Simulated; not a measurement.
# The cluster Cu₃H₃+ (doublet): Born-Oppenheimer dynamics

Aim: follow the cluster Cu₃H₃+ (doublet) for 15 steps at constant energy (700 K) and see how far bonds stretch and how energy moves between motion and potential.

The runs use an electronic-structure code, Gaussian basis; revPBE/def2-SVP with D4 dispersion.

## (1) The relaxed structure

The structure was relaxed beforehand with r2SCAN-D4/def2-SVP.

6 atoms, charge 1, spin multiplicity 2.

Atoms are counted from 1 here; the program's logs count them from 0.

Bond lengths: Cu1–Cu2 2.353 Å, Cu1–Cu3 2.333 Å, Cu1–H4 1.604 Å, Cu1–H5 1.612 Å, Cu2–Cu3 2.513 Å, Cu2–H4 1.704 Å, Cu2–H6 1.611 Å, Cu3–H5 1.707 Å, Cu3–H6 1.601 Å. Angles: Cu2–Cu1–Cu3 64.9°, Cu2–Cu1–H4 46.4°, Cu2–Cu1–H5 111.9°, Cu3–Cu1–H4 111.2°, Cu3–Cu1–H5 47.0°, H4–Cu1–H5 158.3°, Cu1–Cu2–Cu3 57.2°, Cu1–Cu2–H4 43.0°, Cu1–Cu2–H6 95.6°, Cu3–Cu2–H4 100.1°, Cu3–Cu2–H6 38.4°, H4–Cu2–H6 138.5°, Cu1–Cu3–Cu2 58.0°, Cu1–Cu3–H5 43.7°, Cu1–Cu3–H6 96.6°, Cu2–Cu3–H5 101.7°, Cu2–Cu3–H6 38.7°, H5–Cu3–H6 140.3° and more.

## (2) Dynamics

File in.yaml:

```yaml
crystal:
  periodic: [false, false, false]
  atoms:
    - {symbol: Cu, position_ang: [1.253992, 0.066760, -0.041667]}
    - {symbol: Cu, position_ang: [-0.805653, 1.075502, -0.567260]}
    - {symbol: Cu, position_ang: [-0.634239, -1.141611, 0.602808]}
    - {symbol: H, position_ang: [0.846857, 1.439601, -0.763662]}
    - {symbol: H, position_ang: [1.057007, -1.347013, 0.706549]}
    - {symbol: H, position_ang: [-1.717964, -0.093240, 0.063232]}
basis:
  gaussian: {orbitals: def2-SVP}
total_charge: 1
magnetization: {spin_polarized: false, initial_magnetization: 1}
hamiltonian: {xc: {name: revPBE}, dispersion: d4}
md: {timestep: 0.5 fs, n_steps: 15, ensemble: nve, temperature: 700, initial_velocities: maxwell_boltzmann, seed: 199}
scf: {omitted_lower_state_checks: [starts]}
```

Started as:

```sh
$ dft run in.yaml --threads 4 --pin off --events-out ev --progress --plain --max-ram 3916MiB
```

Log:

```text
Functional definition: revPBE
  name "revPBE"
  cite "Zhang & Yang, Phys. Rev. Lett. 80, 890 (1998) doi:10.1103/PhysRevLett.80.890"
  cite "Perdew, Burke & Ernzerhof, Phys. Rev. Lett. 77, 3865 (1996) doi:10.1103/PhysRevLett.77.3865"
  parameter kappa = 1.245
  parameter beta = 0.06672455060314922
  exchange = pbe_x(kappa = kappa, mu = beta*pi^2/3)
  correlation = pbe_c(beta = beta)
these checks for a lower state are left out or cut short: starts
1326 factors; their error is unknown
mean field evaluation 1: about -133914.7859 eV, gradient 1.2e2 eV
mean field evaluation 2: about -132722.3207 eV, gradient 6.5e2 eV
mean field evaluation 4: about -133911.7464 eV, gradient 1.3e2 eV
mean field evaluation 8: about -133936.7436 eV, gradient 2.3e0 eV
mean field evaluation 16: about -133936.7629 eV, gradient 3.5e-5 eV
mean field -133936.76294372 eV, -4922.0852525829 hartree, gradient 1.3e-5 eV, S^2 0.750000; 0 other end points of the search recorded, 0 dependent functions left out
the calculation of the forces begins
reference -133936.76303527 eV, -4922.0852559475 hartree; 45, 44 occupied and 63, 64 virtual orbitals, 1326 factors
md step     0: t =     0.00 fs  T =   700.0 K  F+E_penalty+E_count = -133937.10964824 eV  E_kin = 0.361928 eV  conserved = -133936.74772024 eV  (67 SCF iters)
these checks for a lower state are left out or cut short: starts, cluster_reference, orbital_swaps, neighbouring_geometries, increment
1326 factors; their error is unknown
mean field -133936.75261243 eV, -4922.0848729151 hartree, gradient 1.8e-5 eV, S^2 0.750000; 0 other end points of the search recorded, 0 dependent functions left out
the calculation of the forces begins
reference -133936.75270363 eV, -4922.0848762668 hartree; 45, 44 occupied and 63, 64 virtual orbitals, 1326 factors
md step     1: t =     0.50 fs  T =   680.9 K  F+E_penalty+E_count = -133937.09977358 eV  E_kin = 0.352046 eV  conserved = -133936.74772764 eV  (44 SCF iters, 3 dispersion substeps)
these checks for a lower state are left out or cut short: starts, cluster_reference, orbital_swaps, neighbouring_geometries, increment
1326 factors; their error is unknown
mean field evaluation 32: about -133936.7952 eV, gradient 9.8e-1 eV
mean field -133936.73635260 eV, -4922.0842753773 hartree, gradient 1.9e-5 eV, S^2 0.750000; 0 other end points of the search recorded, 0 dependent functions left out
the calculation of the forces begins
reference -133936.73644347 eV, -4922.0842787169 hartree; 45, 44 occupied and 63, 64 virtual orbitals, 1326 factors
md step     2: t =     1.00 fs  T =   650.4 K  F+E_penalty+E_count = -133937.08399933 eV  E_kin = 0.336290 eV  conserved = -133936.74770974 eV  (45 SCF iters, 3 dispersion substeps)
these checks for a lower state are left out or cut short: starts, cluster_reference, orbital_swaps, neighbouring_geometries, increment
1326 factors; their error is unknown
mean field -133936.71466126 eV, -4922.0834782356 hartree, gradient 1.8e-5 eV, S^2 0.750000; 0 other end points of the search recorded, 0 dependent functions left out
the calculation of the forces begins
reference -133936.71475185 eV, -4922.0834815644 hartree; 45, 44 occupied and 63, 64 virtual orbitals, 1326 factors
md step     3: t =     1.50 fs  T =   609.5 K  F+E_penalty+E_count = -133937.06281045 eV  E_kin = 0.315149 eV  conserved = -133936.74766130 eV  (45 SCF iters, 3 dispersion substeps)
these checks for a lower state are left out or cut short: starts, cluster_reference, orbital_swaps, neighbouring_geometries, increment
1326 factors; their error is unknown
mean field -133936.68850229 eV, -4922.0825169110 hartree, gradient 1.8e-5 eV, S^2 0.750000; 0 other end points of the search recorded, 0 dependent functions left out
the calculation of the forces begins
reference -133936.68859262 eV, -4922.0825202305 hartree; 45, 44 occupied and 63, 64 virtual orbitals, 1326 factors
md step     4: t =     2.00 fs  T =   560.1 K  F+E_penalty+E_count = -133937.03715344 eV  E_kin = 0.289571 eV  conserved = -133936.74758233 eV  (45 SCF iters, 3 dispersion substeps)
these checks for a lower state are left out or cut short: starts, cluster_reference, orbital_swaps, neighbouring_geometries, increment
1326 factors; their error is unknown
mean field evaluation 64: about -133936.6592 eV, gradient 2.5e-1 eV
mean field -133936.65932272 eV, -4922.0814445816 hartree, gradient 1.8e-5 eV, S^2 0.750000; 0 other end points of the search recorded, 0 dependent functions left out
the calculation of the forces begins
reference -133936.65941284 eV, -4922.0814478936 hartree; 45, 44 occupied and 63, 64 virtual orbitals, 1326 factors
md step     5: t =     2.50 fs  T =   504.8 K  F+E_penalty+E_count = -133937.00845384 eV  E_kin = 0.260980 eV  conserved = -133936.74747337 eV  (44 SCF iters, 3 dispersion substeps)
these checks for a lower state are left out or cut short: starts, cluster_reference, orbital_swaps, neighbouring_geometries, increment
1326 factors; their error is unknown
mean field -133936.62902102 eV, -4922.0803310147 hartree, gradient 1.9e-5 eV, S^2 0.750000; 0 other end points of the search recorded, 0 dependent functions left out
the calculation of the forces begins
reference -133936.62911099 eV, -4922.0803343211 hartree; 45, 44 occupied and 63, 64 virtual orbitals, 1326 factors
md step     6: t =     3.00 fs  T =   447.3 K  F+E_penalty+E_count = -133936.97858622 eV  E_kin = 0.231246 eV  conserved = -133936.74733980 eV  (45 SCF iters, 3 dispersion substeps)
these checks for a lower state are left out or cut short: starts, cluster_reference, orbital_swaps, neighbouring_geometries, increment
1326 factors; their error is unknown
mean field -133936.59983917 eV, -4922.0792586013 hartree, gradient 1.8e-5 eV, S^2 0.750000; 0 other end points of the search recorded, 0 dependent functions left out
the calculation of the forces begins
reference -133936.59992904 eV, -4922.0792619042 hartree; 45, 44 occupied and 63, 64 virtual orbitals, 1326 factors
md step     7: t =     3.50 fs  T =   391.8 K  F+E_penalty+E_count = -133936.94976833 eV  E_kin = 0.202574 eV  conserved = -133936.74719399 eV  (46 SCF iters, 3 dispersion substeps)
these checks for a lower state are left out or cut short: starts, cluster_reference, orbital_swaps, neighbouring_geometries, increment
1326 factors; their error is unknown
mean field evaluation 96: about -133936.5741 eV, gradient 2.5e-1 eV
mean field -133936.57416919 eV, -4922.0783152472 hartree, gradient 1.5e-5 eV, S^2 0.750000; 0 other end points of the search recorded, 0 dependent functions left out
the calculation of the forces begins
reference -133936.57425903 eV, -4922.0783185487 hartree; 45, 44 occupied and 63, 64 virtual orbitals, 1326 factors
md step     8: t =     4.00 fs  T =   342.9 K  F+E_penalty+E_count = -133936.92436977 eV  E_kin = 0.177316 eV  conserved = -133936.74705396 eV  (45 SCF iters, 3 dispersion substeps)
these checks for a lower state are left out or cut short: starts, cluster_reference, orbital_swaps, neighbouring_geometries, increment
1326 factors; their error is unknown
mean field -133936.55428610 eV, -4922.0775845570 hartree, gradient 1.6e-5 eV, S^2 0.750000; 0 other end points of the search recorded, 0 dependent functions left out
the calculation of the forces begins
reference -133936.55437596 eV, -4922.0775878592 hartree; 45, 44 occupied and 63, 64 virtual orbitals, 1326 factors
md step     9: t =     4.50 fs  T =   305.0 K  F+E_penalty+E_count = -133936.90464691 eV  E_kin = 0.157709 eV  conserved = -133936.74693820 eV  (45 SCF iters, 3 dispersion substeps)
these checks for a lower state are left out or cut short: starts, cluster_reference, orbital_swaps, neighbouring_geometries, increment
1326 factors; their error is unknown
mean field -133936.54204877 eV, -4922.0771348434 hartree, gradient 1.1e-5 eV, S^2 0.750000; 0 other end points of the search recorded, 0 dependent functions left out
the calculation of the forces begins
reference -133936.54213870 eV, -4922.0771381483 hartree; 45, 44 occupied and 63, 64 virtual orbitals, 1326 factors
md step    10: t =     5.00 fs  T =   281.6 K  F+E_penalty+E_count = -133936.89244552 eV  E_kin = 0.145580 eV  conserved = -133936.74686504 eV  (47 SCF iters, 3 dispersion substeps)
these checks for a lower state are left out or cut short: starts, cluster_reference, orbital_swaps, neighbouring_geometries, increment
1326 factors; their error is unknown
mean field evaluation 128: about -133936.5998 eV, gradient 3.0e-3 eV
mean field -133936.53861465 eV, -4922.0770086417 hartree, gradient 1.4e-5 eV, S^2 0.750000; 0 other end points of the search recorded, 0 dependent functions left out
the calculation of the forces begins
reference -133936.53870470 eV, -4922.0770119512 hartree; 45, 44 occupied and 63, 64 virtual orbitals, 1326 factors
md step    11: t =     5.50 fs  T =   274.8 K  F+E_penalty+E_count = -133936.88891671 eV  E_kin = 0.142069 eV  conserved = -133936.74684774 eV  (48 SCF iters, 3 dispersion substeps)
these checks for a lower state are left out or cut short: starts, cluster_reference, orbital_swaps, neighbouring_geometries, increment
1326 factors; their error is unknown
mean field -133936.54423890 eV, -4922.0772153292 hartree, gradient 1.1e-5 eV, S^2 0.750000; 0 other end points of the search recorded, 0 dependent functions left out
the calculation of the forces begins
reference -133936.54432913 eV, -4922.0772186452 hartree; 45, 44 occupied and 63, 64 virtual orbitals, 1326 factors
md step    12: t =     6.00 fs  T =   285.1 K  F+E_penalty+E_count = -133936.89431680 eV  E_kin = 0.147425 eV  conserved = -133936.74689191 eV  (49 SCF iters, 3 dispersion substeps)
these checks for a lower state are left out or cut short: starts, cluster_reference, orbital_swaps, neighbouring_geometries, increment
1326 factors; their error is unknown
mean field evaluation 160: about -133936.5582 eV, gradient 4.0e-5 eV
mean field -133936.55820663 eV, -4922.0777286339 hartree, gradient 1.4e-5 eV, S^2 0.750000; 0 other end points of the search recorded, 0 dependent functions left out
the calculation of the forces begins
reference -133936.55829709 eV, -4922.0777319581 hartree; 45, 44 occupied and 63, 64 virtual orbitals, 1326 factors
md step    13: t =     6.50 fs  T =   311.3 K  F+E_penalty+E_count = -133936.90793966 eV  E_kin = 0.160948 eV  conserved = -133936.74699137 eV  (49 SCF iters, 3 dispersion substeps)
these checks for a lower state are left out or cut short: starts, cluster_reference, orbital_swaps, neighbouring_geometries, increment
1326 factors; their error is unknown
mean field -133936.57892783 eV, -4922.0784901238 hartree, gradient 3.9e-6 eV, S^2 0.750000; 0 other end points of the search recorded, 0 dependent functions left out
the calculation of the forces begins
reference -133936.57901855 eV, -4922.0784934578 hartree; 45, 44 occupied and 63, 64 virtual orbitals, 1326 factors
md step    14: t =     7.00 fs  T =   350.2 K  F+E_penalty+E_count = -133936.92821096 eV  E_kin = 0.181081 eV  conserved = -133936.74712999 eV  (50 SCF iters, 3 dispersion substeps)
these checks for a lower state are left out or cut short: starts, cluster_reference, orbital_swaps, neighbouring_geometries, increment
1326 factors; their error is unknown
mean field evaluation 192: about -133936.6042 eV, gradient 1.1e-4 eV
mean field -133936.60417494 eV, -4922.0794179382 hartree, gradient 5.4e-6 eV, S^2 0.750000; 0 other end points of the search recorded, 0 dependent functions left out
the calculation of the forces begins
reference -133936.60426597 eV, -4922.0794212833 hartree; 45, 44 occupied and 63, 64 virtual orbitals, 1326 factors
these checks for a lower state are left out or cut short: starts
1326 factors; their error is unknown
mean field -133936.60417494 eV, -4922.0794179382 hartree, gradient 7.9e-6 eV, S^2 0.750000; 0 other end points of the search recorded, 0 dependent functions left out
the calculation of the forces begins
reference -133936.60426597 eV, -4922.0794212833 hartree; 45, 44 occupied and 63, 64 virtual orbitals, 1326 factors
md step    15: t =     7.50 fs  T =   397.7 K  F+E_penalty+E_count = -133936.95292464 eV  E_kin = 0.205637 eV  conserved = -133936.74728768 eV  (48 SCF iters, 3 dispersion substeps)
Total energy: -133936.95301566 eV, -4922.0922375982 hartree
Atom 0 at     1.261185     0.082123    -0.052210 Å, force     0.364403     0.737709    -0.309484 eV/Å
Atom 1 at    -0.789549     1.068663    -0.562439 Å, force    -1.442263    -0.099639    -0.012371 eV/Å
Atom 2 at    -0.655289    -1.150668     0.611113 Å, force     0.202772    -0.692346     0.435677 eV/Å
Atom 3 at     0.649873     1.553278    -0.738780 Å, force     1.293833     0.158421    -0.069883 eV/Å
Atom 4 at     1.084738    -1.281908     0.652188 Å, force    -0.013081    -0.491250     0.222453 eV/Å
Atom 5 at    -1.690385    -0.238386    -0.070161 Å, force    -0.405665     0.387104    -0.266392 eV/Å
Dipole moment:    -0.168950    -0.108750     0.078355 e Å
Checks for a lower state left out: starts
```

Wall time 44 s (4 threads of Arm Neoverse V2, shared host).

## (3) Frames and traces

Step by step, with energies from the first frame:

| time (fs) | T (K) | potential (meV) | conserved (meV) | Cu2–H4 (Å) |
| --- | --- | --- | --- | --- |
| 0.0 | 700 | 0.0 | 0.00 | 1.704 |
| 0.5 | 681 | 9.9 | -0.01 | 1.676 |
| 1.0 | 650 | 25.6 | 0.01 | 1.650 |
| 1.5 | 610 | 46.8 | 0.06 | 1.625 |
| 2.0 | 560 | 72.5 | 0.14 | 1.601 |
| 2.5 | 505 | 101.2 | 0.25 | 1.578 |
| 3.0 | 447 | 131.1 | 0.38 | 1.559 |
| 3.5 | 392 | 159.9 | 0.53 | 1.541 |
| 4.0 | 343 | 185.3 | 0.67 | 1.527 |
| 4.5 | 305 | 205.0 | 0.78 | 1.516 |
| 5.0 | 282 | 217.2 | 0.86 | 1.509 |
| 5.5 | 275 | 220.7 | 0.87 | 1.505 |
| 6.0 | 285 | 215.3 | 0.83 | 1.505 |
| 6.5 | 311 | 201.7 | 0.73 | 1.510 |
| 7.0 | 350 | 181.4 | 0.59 | 1.518 |
| 7.5 | 398 | 156.7 | 0.43 | 1.529 |

Positions (Å) and forces (eV/Å) at 7.5 fs:

```xyz
6

Cu    1.261    0.082   -0.052    0.364    0.738   -0.309
Cu   -0.790    1.069   -0.562   -1.442   -0.100   -0.012
Cu   -0.655   -1.151    0.611    0.203   -0.692    0.436
H     0.650    1.553   -0.739    1.294    0.158   -0.070
H     1.085   -1.282    0.652   -0.013   -0.491    0.222
H    -1.690   -0.238   -0.070   -0.406    0.387   -0.266
```

## (4) Summary of results

| quantity | value |
| --- | --- |
| length | 15 steps of 0.5 fs |
| temperature, first and last frame | 700, 398 K |
| temperature, second half | mean 319 K, from 275 to 398 K |
| swing of the potential | 221 meV |
| largest change of the conserved energy | 0.87 meV |
| range of Cu2–H4 | 1.505 to 1.704 Å |

In words: The conserved energy moves by 0.87 meV, 0.4 % of the potential's swing, so the step is short enough for this stretch. Cu2–H4 swings most, by 0.20 Å; no bond breaks. A run of 8 fs gives no averages.
